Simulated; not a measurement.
# SiBr4: a trial structure relaxed, part 2 of 3

Aim: relax SiBr4 from this start, structure listed in a database for this formula (Pa-3, No. 205), and see where it ends.

DFT PBE, scalar-relativistic, plane waves, PAW.

### 3 Relaxing cell and atoms

input.yaml

```yaml
crystal:
  lattice:
    - [11.24254051, 0.0, 0.0]
    - [0.0, 11.24254051, 0.0]
    - [0.0, 0.0, 11.24254051]
  atoms:
    - { symbol: Si, position: [0.3674637, 0.6325363, 0.1325363] }
    - { symbol: Si, position: [0.1325363, 0.1325363, 0.1325363] }
    - { symbol: Si, position: [0.8674637, 0.8674637, 0.8674637] }
    - { symbol: Si, position: [0.1325363, 0.3674637, 0.6325363] }
    - { symbol: Si, position: [0.6325363, 0.1325363, 0.3674637] }
    - { symbol: Si, position: [0.8674637, 0.6325363, 0.3674637] }
    - { symbol: Si, position: [0.3674637, 0.8674637, 0.6325363] }
    - { symbol: Si, position: [0.6325363, 0.3674637, 0.8674637] }
    - { symbol: Br, position: [0.25482463, 0.75482463, 0.74517537] }
    - { symbol: Br, position: [0.74510273, 0.47274215, 0.98773234] }
    - { symbol: Br, position: [0.51226766, 0.24510273, 0.47274215] }
    - { symbol: Br, position: [0.75489727, 0.97274215, 0.98773234] }
    - { symbol: Br, position: [0.02725785, 0.01226766, 0.24510273] }
    - { symbol: Br, position: [0.74517537, 0.24517537, 0.25482463] }
    - { symbol: Br, position: [0.74517537, 0.25482463, 0.75482463] }
    - { symbol: Br, position: [0.51226766, 0.25489727, 0.97274215] }
    - { symbol: Br, position: [0.02725785, 0.48773234, 0.74510273] }
    - { symbol: Br, position: [0.47274215, 0.51226766, 0.24510273] }
    - { symbol: Br, position: [0.52725785, 0.48773234, 0.75489727] }
    - { symbol: Br, position: [0.97274215, 0.51226766, 0.25489727] }
    - { symbol: Br, position: [0.98773234, 0.74510273, 0.47274215] }
    - { symbol: Br, position: [0.25489727, 0.97274215, 0.51226766] }
    - { symbol: Br, position: [0.52725785, 0.01226766, 0.25489727] }
    - { symbol: Br, position: [0.24510273, 0.47274215, 0.51226766] }
    - { symbol: Br, position: [0.24517537, 0.24517537, 0.24517537] }
    - { symbol: Br, position: [0.24517537, 0.25482463, 0.74517537] }
    - { symbol: Br, position: [0.01226766, 0.25489727, 0.52725785] }
    - { symbol: Br, position: [0.75489727, 0.52725785, 0.48773234] }
    - { symbol: Br, position: [0.97274215, 0.98773234, 0.75489727] }
    - { symbol: Br, position: [0.01226766, 0.24510273, 0.02725785] }
    - { symbol: Br, position: [0.74510273, 0.02725785, 0.48773234] }
    - { symbol: Br, position: [0.24510273, 0.02725785, 0.01226766] }
    - { symbol: Br, position: [0.47274215, 0.98773234, 0.74510273] }
    - { symbol: Br, position: [0.75482463, 0.74517537, 0.25482463] }
    - { symbol: Br, position: [0.48773234, 0.75489727, 0.52725785] }
    - { symbol: Br, position: [0.25482463, 0.74517537, 0.24517537] }
    - { symbol: Br, position: [0.75482463, 0.75482463, 0.75482463] }
    - { symbol: Br, position: [0.98773234, 0.75489727, 0.97274215] }
    - { symbol: Br, position: [0.25489727, 0.52725785, 0.01226766] }
    - { symbol: Br, position: [0.48773234, 0.74510273, 0.02725785] }
basis:
  ecutwfc: 420
kpoints:
  mp_grid: { grid: [2, 2, 2] }
hamiltonian:
  xc: pbe
scf:
  occupations: { method: gaussian, width: 0.02 }
output:
  forces: true
  stress: true
  eigenvalues: true
relax:
  adjacent_minimum: "off"
  f_tol: 0.01
  max_steps: 80
  cell: { stress_tol: 0.05 }
```

Started as:

```
$ dft run input.yaml --threads 1 --pin off --max-ram 2560MiB --backend cpu --events-out ev --progress --plain --runs-dir out
```

The program printed:

```text
Warning: RAYON_NUM_THREADS=1 ignored (pool sized by the plan → 1); use --threads N
Engine: dft, aarch64-unknown-linux-gnu
Pseudopotentials: kind: paw
Pseudopotential: Si, paw, valence charge 4, recommended cutoff 420 eV (normal), Si.paw
Pseudopotential: Br, paw, valence charge 7, recommended cutoff 420 eV (normal), Br.paw
Functional definition: PBE
  parameter kappa = 0.804
  parameter beta = 0.06672455060314922
  exchange = pbe_x(kappa = kappa, mu = beta*pi^2/3)
  correlation = pbe_c(beta = beta)
Crystal: 40 atoms, lattice volume = 1420.998 Å³
Basis set: ecut = 420 eV, 27633 PW (Γ), exchange–correlation on 160×160×160 points (8 copies of the dense FFT grid, shifted against one another)
Bands: 168, of which v1, the nominal top of the filled ones, is band 128 counted from 1 (127 counted from 0)
Symmetry: 24 space group operations
Space group: Pa-3 (ITA 205), of the structure as read, at distance tolerance 1.1e-4 Å
k-points: 4 of 8
Non-local potential: Si, projectors of the file, l = 0: 2, l = 1: 2, l = 2: 2
Non-local potential: Br, projectors of the file, l = 0: 2, l = 1: 2, l = 2: 2
PAW form: soft (Blöchl's): semilocal exchange-correlation on the pseudo side does not see the compensation charge
PAW one-centre angular grid: Si, 110 points (default); XC on 64 Gauss nodes
PAW one-centre angular grid: Br, 110 points (default); XC on 64 Gauss nodes
Initial density: superposition of atomic densities (neutral atoms: chi_scale 0, normalization atom), corrected by the library's trained network
Initial wavefunctions: pseudopotential atomic-orbital guess
Functional: x = pbe(κ = 0.804, μ = 0.2195149727645171), c = pbe(β = 0.06672455060314922)
SCF iter   1: F=—  HF=-94180.923573 eV  |F-HF|=—  |Δ(HF+E_count)|=         —  Δρ=7.45e-4  dr2=9.94e-3  ethr=1.77e-3  ⟨swp⟩=8.2  Hψ=3498  notcnv=0  defer=25
preconditioner: auto → Resta (q_TF=auto, 2.050 Å⁻¹)  ε∞=3.1  [insulator: Δε(μ)=4.171 eV  Ē_g=10.907 eV  σ=0.020 eV  W_gap=1.00  n_scr=202 (ndim 8)  ℏωp=15.8 eV  f_vac=0.044  D(μ)=0.00/eV (n_scr^D=0)  ε∞_Penn≈3.1]
SCF iter   2: F=—  HF=-94180.924668 eV  |F-HF|=—  |Δ(HF+E_count)|=   1.09e-3  Δρ=3.29e-4  dr2=1.47e-3  ethr=3.88e-6  ⟨swp⟩=3.0  Hψ=1613  notcnv=0  defer=128
SCF iter   3: F=—  HF=-94180.925904 eV  |F-HF|=—  |Δ(HF+E_count)|=   1.24e-3  Δρ=1.64e-4  dr2=2.37e-4  ethr=5.75e-7  ⟨swp⟩=2.2  Hψ=952  notcnv=0  defer=128
SCF iter   4: F=—  HF=-94180.926706 eV  |F-HF|=—  |Δ(HF+E_count)|=   8.03e-4  Δρ=3.70e-5  dr2=3.15e-5  ethr=9.27e-8  ⟨swp⟩=2.0  Hψ=1056  notcnv=0  defer=128
SCF iter   5: F=—  HF=-94180.925262 eV  |F-HF|=—  |Δ(HF+E_count)|=   1.44e-3  Δρ=6.98e-6  dr2=8.95e-7  ethr=1.23e-8  ⟨swp⟩=2.0  Hψ=928  notcnv=0  defer=128
SCF iter   6: F=—  HF=-94180.925265 eV  |F-HF|=—  |Δ(HF+E_count)|=   2.70e-6  Δρ=1.89e-6  dr2=1.12e-7  ethr=3.91e-11  ⟨swp⟩=18.8  Hψ=4651  notcnv=0
SCF iter   7: F=-94180.925265 eV  HF=-94180.925265 eV  |F-HF|=1.46e-9  |Δ(HF+E_count)|=   3.65e-8  Δρ=6.60e-7  dr2=1.35e-8  ethr=3.91e-11  ⟨swp⟩=4.0  Hψ=2084  notcnv=0
SCF 1 converged in 7 iterations: F = -94180.925265 eV  dr2 = 1.35e-8
relax step   1: F+E_penalty+E_count = -94180.92526461 eV  Δ(F+E_penalty+E_count) = +0.000e0 eV  max|allowed force component| = 1.308e-1 eV/Å  Δτ_max = 0.0000 Å  P = +1.340 GPa  Ω = 1420.998 Å³  (7 SCF iters, dr2 threshold 1.00e-7 eV, accepted)
[... 13 lines left out ...]
relax step   2: F+E_penalty+E_count = -94181.53351803 eV  Δ(F+E_penalty+E_count) = -6.083e-1 eV  max|allowed force component| = 8.577e-2 eV/Å  Δτ_max = 0.1146 Å  P = +0.459 GPa  Ω = 1638.769 Å³  energy of the carried Pulay correction = -1.472e-2 eV  (6 SCF iters, dr2 threshold 4.00e-6 eV, accepted)
[... 12 lines left out ...]
relax step   3: F+E_penalty+E_count = -94181.62141576 eV  Δ(F+E_penalty+E_count) = -8.790e-2 eV  max|allowed force component| = 2.446e-2 eV/Å  Δτ_max = 0.1018 Å  P = +0.152 GPa  Ω = 1725.605 Å³  energy of the carried Pulay correction = -2.003e-2 eV  (7 SCF iters, dr2 threshold 5.27e-7 eV, accepted)
[... 12 lines left out ...]
relax step   4: F+E_penalty+E_count = -94181.63734974 eV  Δ(F+E_penalty+E_count) = -1.593e-2 eV  max|allowed force component| = 6.873e-3 eV/Å  Δτ_max = 0.0233 Å  P = +0.033 GPa  Ω = 1784.120 Å³  energy of the carried Pulay correction = -2.344e-2 eV  (7 SCF iters, dr2 threshold 5.81e-8 eV, accepted)
[... 13 lines left out ...]
relax step   5: F+E_penalty+E_count = -94181.63778630 eV  Δ(F+E_penalty+E_count) = -4.366e-4 eV  max|allowed force component| = 3.273e-3 eV/Å  Δτ_max = 0.0105 Å  P = +0.001 GPa  Ω = 1802.165 Å³  energy of the carried Pulay correction = -2.447e-2 eV  (8 SCF iters, accepted)
[... 11 lines left out ...]
relax step   6: F+E_penalty+E_count = -94181.68583608 eV  Δ(F+E_penalty+E_count) = -4.805e-2 eV  max|allowed force component| = 3.530e-3 eV/Å  Δτ_max = 0.0000 Å  P = +0.041 GPa  Ω = 1802.165 Å³  stress off target by 4.10e-2 GPa  SCF on the basis re-selected at this cell (its energy is not comparable with the rows above)  (6 SCF iters)
basis re-selected at this cell: Δ(F+E_penalty+E_count) = -4.805e-2 eV, ΔP = +0.040 GPa vs the last step (what re-selecting the basis moved, of the pressure what is left beyond the Pulay correction that the steps carried, after the strain that the cell walked since its last selection, with what the two solves' SCF thresholds leave and, on support functions, any second-order correction that the steps lacked; it is no measure of the basis error at this ecutwfc). The dense FFT grid was sized anew with the basis: this SCF ran on 90×90×90 points, the steps before it on 80×80×80, so part of this shift can come from that change (see relax.cell in the input reference). This SCF's stress stands 4.10e-2 GPa from its target on what of the cell is left free (relax.cell.stress_tol is 5.00e-2 GPa) and its largest allowed force component is 3.53e-3 eV/Å (relax.f_tol is 1.00e-2 eV/Å): within both
SCF converged after 6 iterations
Free energy (F): -94181.685836 eV
Harris-Foulkes:  -94181.685836 eV  (|F-HF|=1.46e-11)
Internal energy: -94181.685836 eV  (E = F + TS)
E sigma→0 (E₀):  -94181.685836 eV
Fermi energy:    0.584599 eV
--- Per-component energies (eV) ---
  E_band       = -1554.905734
  E_kinetic    = 4576.714525
  E_local      = -11260.540557  (includes V_loc(G=0)·N_el)
  E_nonlocal   = 2446.522688
  E_hartree    = 3367.692661
  E_xc         = -8883.330216
  E_vxc        = -3658.487489  (∫ρ·V_xc dr)
  E_paw        = -75997.640779  (= ΣΔE_a)
  E_vpaw       = -394.500156  (= ΣTr[D̂ρ^β])
  E_aug_tail   = 0.000040  (compensation charges beyond the density's cutoff)
  E_ewald      = -8431.104197
  E_smearing   = -0.000000  (= −TS)
  E_closure    = 0.000000  (closes the sum)
  Σ components = -94181.685836   (vs F -94181.685836, Δ=0.00e0)
--- Forces (eV/Å), atoms counted from 1 ---
  atom   1  Si    -0.00082193     0.00082193     0.00082193
  atom   2  Si     0.00082193     0.00082193     0.00082193
  atom   3  Si    -0.00082193    -0.00082193    -0.00082193
  atom   4  Si     0.00082193    -0.00082193     0.00082193
  atom   5  Si     0.00082193     0.00082193    -0.00082193
  atom   6  Si    -0.00082193     0.00082193    -0.00082193
  atom   7  Si    -0.00082193    -0.00082193     0.00082193
  atom   8  Si     0.00082193    -0.00082193    -0.00082193
  atom   9  Br    -0.00259000    -0.00259000     0.00259000
  atom  10  Br    -0.00352983    -0.00171922     0.00250858
  atom  11  Br    -0.00250858    -0.00352983    -0.00171922
  atom  12  Br     0.00352983    -0.00171922     0.00250858
  atom  13  Br     0.00171922    -0.00250858    -0.00352983
  atom  14  Br     0.00259000     0.00259000    -0.00259000
  atom  15  Br     0.00259000    -0.00259000    -0.00259000
  atom  16  Br    -0.00250858     0.00352983    -0.00171922
  atom  17  Br     0.00171922     0.00250858    -0.00352983
  atom  18  Br    -0.00171922    -0.00250858    -0.00352983
  atom  19  Br     0.00171922     0.00250858     0.00352983
  atom  20  Br    -0.00171922    -0.00250858     0.00352983
  atom  21  Br     0.00250858    -0.00352983    -0.00171922
  atom  22  Br     0.00352983    -0.00171922    -0.00250858
  atom  23  Br     0.00171922    -0.00250858     0.00352983
  atom  24  Br    -0.00352983    -0.00171922    -0.00250858
  atom  25  Br     0.00259000     0.00259000     0.00259000
  atom  26  Br     0.00259000    -0.00259000     0.00259000
  atom  27  Br    -0.00250858     0.00352983     0.00171922
  atom  28  Br     0.00352983     0.00171922     0.00250858
  atom  29  Br    -0.00171922     0.00250858     0.00352983
  atom  30  Br    -0.00250858    -0.00352983     0.00171922
  atom  31  Br    -0.00352983     0.00171922     0.00250858
  atom  32  Br    -0.00352983     0.00171922    -0.00250858
  atom  33  Br    -0.00171922     0.00250858    -0.00352983
  atom  34  Br    -0.00259000     0.00259000    -0.00259000
  atom  35  Br     0.00250858     0.00352983     0.00171922
  atom  36  Br    -0.00259000     0.00259000     0.00259000
  atom  37  Br    -0.00259000    -0.00259000    -0.00259000
  atom  38  Br     0.00250858     0.00352983    -0.00171922
  atom  39  Br     0.00352983     0.00171922    -0.00250858
  atom  40  Br     0.00250858    -0.00352983     0.00171922
  max |Σ_I F_I| component: 5.20e-18 eV/Å
--- Stress (GPa, compression-positive) ---
        0.041042       0.000000      -0.000000
        0.000000       0.041042      -0.000000
       -0.000000      -0.000000       0.041042
  P = ⅓ Tr σ = 0.0410 GPa (0.410 kbar)
--- Band table (eV) ---
  k-point 0: bands = ["-15.5933", "-15.5536", "-15.5536", "-15.5536", "-15.5477", "-15.5477", "-15.5477", "-15.5371", "-14.6803", "-14.6803", "-14.6803", "-14.6698", "-14.6698", "-14.6698", "-14.6644", "-14.6605", "-14.6605", "-14.6605", "-14.6579", "-14.6579", "-14.6520", "-14.6520", "-14.6520", "-14.6407", "-14.6407", "-14.6377", "-14.6377", "-14.6377", "-14.6290", "-14.6290", "-14.6290", "-14.6262", "-7.7445", "-7.6765", "-7.6765", "-7.6765", "-7.6662", "-7.6626", "-7.6626", "-7.6626", "-4.5902", "-4.5902", "-4.5902", "-4.5435", "-4.5425", "-4.5425", "-4.5425", "-4.5144", "-4.4961", "-4.4961", "-4.4961", "-4.4931", "-4.4931", "-4.4678", "-4.4678", "-4.4678", "-4.4550", "-4.4550", "-4.4550", "-4.4278", "-4.4278", "-4.4046", "-4.4046", "-4.4046", "-2.7384", "-2.7384", "-2.7384", "-2.5745", "-2.5745", "-2.5745", "-2.5690", "-2.5690", "-2.5569", "-2.5569", "-2.5374", "-2.5374", "-2.5374", "-2.5213", "-2.5213", "-2.5213", "-2.4191", "-2.4191", "-2.4191", "-2.3598", "-2.3598", "-2.3598", "-2.3368", "-2.3032", "-2.3032", "-2.3003", "-2.3003", "-2.3003", "-2.1450", "-2.1450", "-2.1450", "-2.1315", "-2.1315", "-2.1315", "-2.0817", "-2.0806", "-2.0806", "-1.9653", "-1.9653", "-1.9653", "-1.7185", "-1.6485", "-1.6485", "-1.6485", "-1.6362", "-1.6235", "-1.6235", "-1.6235", "-1.5865", "-1.5865", "-1.5865", "-1.5508", "-1.5508", "-1.5508", "-1.5300", "-1.5300", "-1.5224", "-1.5224", "-1.5080", "-1.5080", "-1.5080", "-1.4686", "-1.4686", "-1.4686", "2.6377", "3.0099", "3.0099", "3.0099", "3.0526", "3.0526", "3.0526", "3.0544", "4.1724", "4.3861", "4.3861", "4.4559", "4.4559", "4.4559", "4.5933", "4.5933", "4.5933", "4.6547", "4.7011", "4.7011", "4.7011", "4.7257", "4.7257", "4.7257", "4.7691", "4.7691", "4.8977", "4.8977", "4.8977", "4.9110", "4.9110", "4.9110", "4.9975", "6.1133", "6.1133", "6.1133", "6.1177", "6.1177", "6.1177", "6.5618"]
[... 3 lines left out ...]
--- Relaxed structure (5 steps of the walk, 5 accepted, 1 SCFs on fresh bases) ---
  F+E_penalty+E_count = -94181.68583608 eV   max|allowed force component| = 3.530e-3 eV/Å   (the final SCF, on the basis selected at the relaxed cell)
  cell:  # Å, volume = 1802.1655 Å³
    - [12.169280096522803, -7.703719777548943e-34, -2.5679065925163143e-34]
    - [1.861732279574328e-33, 12.169280096522803, 0.0]
    - [-2.5679065925163143e-34, 0.0, 12.169280096522803]
  atoms:
    - { symbol: Si, position: [0.36377962132742675, 0.6362203786725732, 0.13622037867257322] }
    - { symbol: Si, position: [0.13622037867257322, 0.13622037867257322, 0.13622037867257322] }
    - { symbol: Si, position: [0.8637796213274266, 0.8637796213274266, 0.8637796213274266] }
    - { symbol: Si, position: [0.13622037867257322, 0.36377962132742675, 0.6362203786725732] }
    - { symbol: Si, position: [0.6362203786725732, 0.13622037867257322, 0.36377962132742675] }
    - { symbol: Si, position: [0.8637796213274266, 0.6362203786725732, 0.36377962132742675] }
    - { symbol: Si, position: [0.36377962132742675, 0.8637796213274266, 0.6362203786725732] }
    - { symbol: Si, position: [0.6362203786725732, 0.36377962132742675, 0.8637796213274266] }
    - { symbol: Br, position: [0.2589311286211997, 0.7589311286211998, 0.7410688713788001] }
    - { symbol: Br, position: [0.7409055329938663, 0.4613000556174299, 0.9761971938443613] }
    - { symbol: Br, position: [0.5238028061556386, 0.2409055329938661, 0.4613000556174299] }
    - { symbol: Br, position: [0.7590944670061337, 0.9613000556174297, 0.9761971938443613] }
    - { symbol: Br, position: [0.038699944382570226, 0.023802806155638626, 0.2409055329938661] }
    - { symbol: Br, position: [0.7410688713788001, 0.2410688713788003, 0.2589311286211997] }
    - { symbol: Br, position: [0.7410688713788001, 0.2589311286211997, 0.7589311286211998] }
    - { symbol: Br, position: [0.5238028061556386, 0.25909446700613387, 0.9613000556174297] }
    - { symbol: Br, position: [0.038699944382570226, 0.47619719384436143, 0.7409055329938663] }
    - { symbol: Br, position: [0.4613000556174298, 0.5238028061556386, 0.2409055329938661] }
    - { symbol: Br, position: [0.5386999443825702, 0.47619719384436143, 0.7590944670061337] }
    - { symbol: Br, position: [0.9613000556174297, 0.5238028061556386, 0.25909446700613387] }
    - { symbol: Br, position: [0.9761971938443613, 0.7409055329938663, 0.4613000556174299] }
    - { symbol: Br, position: [0.25909446700613387, 0.9613000556174297, 0.5238028061556386] }
    - { symbol: Br, position: [0.5386999443825702, 0.023802806155638626, 0.25909446700613387] }
    - { symbol: Br, position: [0.2409055329938661, 0.4613000556174299, 0.5238028061556386] }
    - { symbol: Br, position: [0.2410688713788003, 0.2410688713788003, 0.24106887137880031] }
    - { symbol: Br, position: [0.2410688713788003, 0.2589311286211997, 0.7410688713788001] }
    - { symbol: Br, position: [0.023802806155638626, 0.25909446700613387, 0.5386999443825702] }
    - { symbol: Br, position: [0.7590944670061337, 0.5386999443825702, 0.47619719384436143] }
    - { symbol: Br, position: [0.9613000556174297, 0.9761971938443613, 0.7590944670061337] }
    - { symbol: Br, position: [0.023802806155638626, 0.2409055329938661, 0.038699944382570226] }
    - { symbol: Br, position: [0.7409055329938663, 0.03869994438257021, 0.47619719384436143] }
    - { symbol: Br, position: [0.2409055329938661, 0.03869994438257021, 0.023802806155638626] }
    - { symbol: Br, position: [0.4613000556174299, 0.9761971938443613, 0.7409055329938663] }
    - { symbol: Br, position: [0.7589311286211998, 0.7410688713788001, 0.25893112862119966] }
    - { symbol: Br, position: [0.47619719384436143, 0.7590944670061337, 0.5386999443825702] }
    - { symbol: Br, position: [0.2589311286211997, 0.7410688713788001, 0.24106887137880031] }
    - { symbol: Br, position: [0.7589311286211998, 0.7589311286211998, 0.7589311286211998] }
    - { symbol: Br, position: [0.9761971938443613, 0.7590944670061337, 0.9613000556174297] }
    - { symbol: Br, position: [0.25909446700613387, 0.5386999443825702, 0.023802806155638626] }
    - { symbol: Br, position: [0.47619719384436143, 0.7409055329938663, 0.038699944382570226] }
```

Run time: 8.7 min. Hardware: 1 thread of Arm Neoverse V2, shared host; peak memory 2.2 GiB.

The steps of the relaxation:

```csv
step,energy from step 1 (eV/cell),largest force component (eV/Å),pressure (GPa),volume (Å³)
1,0.0000,0.1308,1.34,1421.00
2,-0.6083,0.0858,0.46,1638.77
3,-0.6962,0.0245,0.15,1725.61
4,-0.7121,0.0069,0.03,1784.12
5,-0.7125,0.0033,0.00,1802.17
6,-0.7606,0.0035,0.04,1802.17
```

Step 1 is the start. Step 6 repeats the geometry before it on a plane-wave basis chosen anew for that cell, so its energy need not be comparable with the rows above.

|  | before | after | change |
| --- | --- | --- | --- |
| a (Å) | 11.243 | 12.169 | +8.2 % |
| b (Å) | 11.243 | 12.169 | +8.2 % |
| c (Å) | 11.243 | 12.169 | +8.2 % |
| volume (Å³/atom) | 35.52 | 45.05 | +26.8 % |
| shortest distance (Å) | 2.193 | 2.210 | +0.8 % |
| space group (0.01 Å) | Pa-3 | Pa-3 | same |

The end holds layers, chains or molecules that no bond joins, and this functional has no dispersion term, so the space between them comes out too large.

Forces and stress were held to the start's 24 operations: a distortion of lower symmetry was not tested.

(Part 2 of 3 ends here.)
